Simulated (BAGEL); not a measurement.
# CuF (fluorocopper) at PBE0/def2-TZVPP (density fitting with qzvpp-jkfit)

What is the energy change on altering one bond length of CuF (fluorocopper) at PBE0/def2-TZVPP (density fitting with qzvpp-jkfit)? 

Program for the calculation: BAGEL 1.2.2.

6 further runs of the same task are left out: 2 that didn't finish, 4 set aside as unsound or not needed.

**Measured values to compare with.**

From NIST CCCBDB, for the gas: dipole moment 5.77 D.

The runs below are set against these values where they give the same quantity.

### Step 1. Starting point

The species is CuF (2 atoms), meant as a singlet with charge 0. As SMILES, `[F][Cu]`. The shape is that of a PBE0-D4/def2-TZVP optimisation.

Bond lengths: F1–Cu2 1.765 Å.

### Step 2. A single-point energy at PBE0/def2-TZVPP (density fitting with qzvpp-jkfit)

Contents of calc.json:

```json
{ "bagel" : [

{
  "title" : "molecule",
  "basis" : "tzvpp",
  "df_basis" : "qzvpp-jkfit",
  "angstrom" : true,
  "geometry" : [
    { "atom" : "F", "xyz" : [       0.751010,      -0.268940,       0.377080 ] },
    { "atom" : "Cu", "xyz" : [      -0.751010,       0.268940,      -0.377080 ] }
  ]
},

{
  "title" : "ks",
  "xc_func" : "pbe0"
},

{
  "title" : "print",
  "file" : "orbitals.molden",
  "orbitals" : true
}

]}
```

Run with:

```sh
$ BAGEL_NUM_THREADS=1 BAGEL calc.json > calc.out
```

Output:

```text
* using 1 threads per process

  ===============================================================
  ===============================================================

  *** Geometry ***

  { "atom" : "F", "xyz" : [      1.419203,     -0.508223,      0.712578 ] },
  { "atom" : "Cu", "xyz" : [     -1.419203,      0.508223,     -0.712578 ] },

  Number of auxiliary basis functions:      341

  Since a DF basis is specified, we compute 2- and 3-index integrals:
    o Being stored without compression. Storage requirement is 0.025 GB

  Number of basis functions:       95
  Number of electrons      :       38

    * METHOD: MOLECULE                             0.14

  *** Kohn-Sham DFT ***

    * Removing 1676 points whose weight is below 1.00e-10
    * Grid points: 28136

  === Nuclear Repulsion ===
    78.2659449351

       - DIIS with orbital gradients will be used.

  === KS iteration (pbe0 / tzvpp) ===
      0      -1538.86041015          0.40469853           0.14
      1      -1498.91832504          0.34954009           0.11
      2      -1656.52528008          0.23674314           0.11
      3      -1713.23814419          0.19142267           0.11
      4      -1735.31950434          0.10627176           0.11
      5      -1727.63571175          0.14224803           0.11
      6      -1738.63967417          0.06313097           0.16
      7      -1729.89657586          0.14523991           0.12
      8      -1734.79370008          0.12432519           0.11
      9      -1735.85988596          0.10852885           0.11
     10      -1739.71079917          0.03572179           0.12
     11      -1739.98156595          0.01630244           0.12
     12      -1740.06386827          0.00174568           0.12
     13      -1740.06480672          0.00075541           0.12
     14      -1740.06497082          0.00013139           0.12
     15      -1740.06498427          0.00005813           0.23
     16      -1740.06498645          0.00003107           0.12
     17      -1740.06498680          0.00001318           0.12
     18      -1740.06498689          0.00000323           0.11
     19      -1740.06498689          0.00000046           0.12
     20      -1740.06498689          0.00000019           0.11
     21      -1740.06498689          0.00000005           0.11
     22      -1740.06498689          0.00000001           0.12
    * SCF iteration converged.

    * Permanent dipole moment:
           (    1.763538,    -0.631533,     0.885466) a.u.

    * METHOD: KS                                   2.94

    * METHOD: PRINT                                0.02

  ===============================================================
```

Run time: 3.6 s. Hardware: 1 thread of Arm Neoverse V2, shared host; peak memory 0.16 GiB.

### Step 3. The distorted shape at the same level

Contents of job.json:

```json
{ "bagel" : [

{
  "title" : "molecule",
  "basis" : "tzvpp",
  "df_basis" : "qzvpp-jkfit",
  "angstrom" : true,
  "geometry" : [
    { "atom" : "F", "xyz" : [    1.501988,   -0.537869,    0.754144 ] },
    { "atom" : "Cu", "xyz" : [   -0.751010,    0.268940,   -0.377080 ] }
  ]
},
{
  "title" : "ks",
  "xc_func" : "pbe0"
},
{
  "title" : "print",
  "file" : "orbitals.molden",
  "orbitals" : true
}

]}
```

Run with:

```sh
$ BAGEL_NUM_THREADS=1 BAGEL job.json > job.out
```

Output:

```text
* using 1 threads per process

  ===============================================================
  ===============================================================

  *** Geometry ***

  { "atom" : "F", "xyz" : [      2.838346,     -1.016425,      1.425126 ] },
  { "atom" : "Cu", "xyz" : [     -1.419203,      0.508223,     -0.712578 ] },

  Number of auxiliary basis functions:      341

  Since a DF basis is specified, we compute 2- and 3-index integrals:
    o Being stored without compression. Storage requirement is 0.025 GB

  Number of basis functions:       95
  Number of electrons      :       38

    * METHOD: MOLECULE                             0.13

  *** Kohn-Sham DFT ***

    * Removing 1172 points whose weight is below 1.00e-10
    * Grid points: 28640

  === Nuclear Repulsion ===
    52.1780343879

       - DIIS with orbital gradients will be used.

  === KS iteration (pbe0 / tzvpp) ===
      0      -1533.50871260          0.40039676           0.13
      1      -1461.54757328          0.27053532           0.11
      2      -1656.24248730          0.19127455           0.10
      3      -1726.88511823          0.11553178           0.10
      4      -1672.70868742          0.17264249           0.09
      5      -1700.75422283          0.15017865           0.09
      6      -1733.50086237          0.08277772           0.09
      7      -1704.51169452          0.21383086           0.11
      8      -1722.39336628          0.12435406           0.10
      9      -1727.34284223          0.08509454           0.10
     10      -1739.12016719          0.04578363           0.10
     11      -1739.95996882          0.00698706           0.10
     12      -1739.84295074          0.01742260           0.10
     13      -1739.67469138          0.02484736           0.10
     14      -1739.68094842          0.02459750           0.10
     15      -1739.97435265          0.00523317           0.09
     16      -1739.98718246          0.00070864           0.09
     17      -1739.98733491          0.00036671           0.09
     18      -1739.98740527          0.00004142           0.12
     19      -1739.98740695          0.00002688           0.10
     20      -1739.98740759          0.00001696           0.10
     21      -1739.98740783          0.00000632           0.10
     22      -1739.98740791          0.00000089           0.10
     23      -1739.98740791          0.00000041           0.10
     24      -1739.98740791          0.00000001           0.10
     25      -1739.98740791          0.00000001           0.10
     26      -1739.98740791          0.00000000           0.09
    * SCF iteration converged.

    * Permanent dipole moment:
           (    2.774707,    -0.993637,     1.393173) a.u.

    * METHOD: KS                                   2.81

    * METHOD: PRINT                                0.02

  ===============================================================
```

Wall time 3.3 s (1 thread of Arm Neoverse V2, shared host); peak memory 0.17 GiB.

### Step 4. Results

At PBE0/def2-TZVPP (density fitting with qzvpp-jkfit):

```
                                                          quantity           value
                                         first shape: total energy  -1740.06499 Eh
                                        first shape: dipole moment          5.27 D
                                          first shape: HOMO energy        -7.45 eV
                                          first shape: LUMO energy        -2.96 eV
                                        first shape: HOMO–LUMO gap         4.49 eV
                                     distorted shape: total energy  -1739.98741 Eh
                                    distorted shape: dipole moment          8.29 D
                                      distorted shape: HOMO energy        -7.10 eV
                                      distorted shape: LUMO energy        -4.21 eV
                                    distorted shape: HOMO–LUMO gap         2.89 eV
energy change with the F1–Cu2 bond stretched from 1.765 to 2.647 Å        2.111 eV
```

What this shows: With the F1–Cu2 bond stretched from 1.765 to 2.647 Å the energy rises by 2.11 eV (49 kcal/mol). A restricted reference can't describe the breaking bond well at this length. The measured dipole moment is 5.77 D (NIST CCCBDB); the computed value is 0.50 D (9 %) too low.
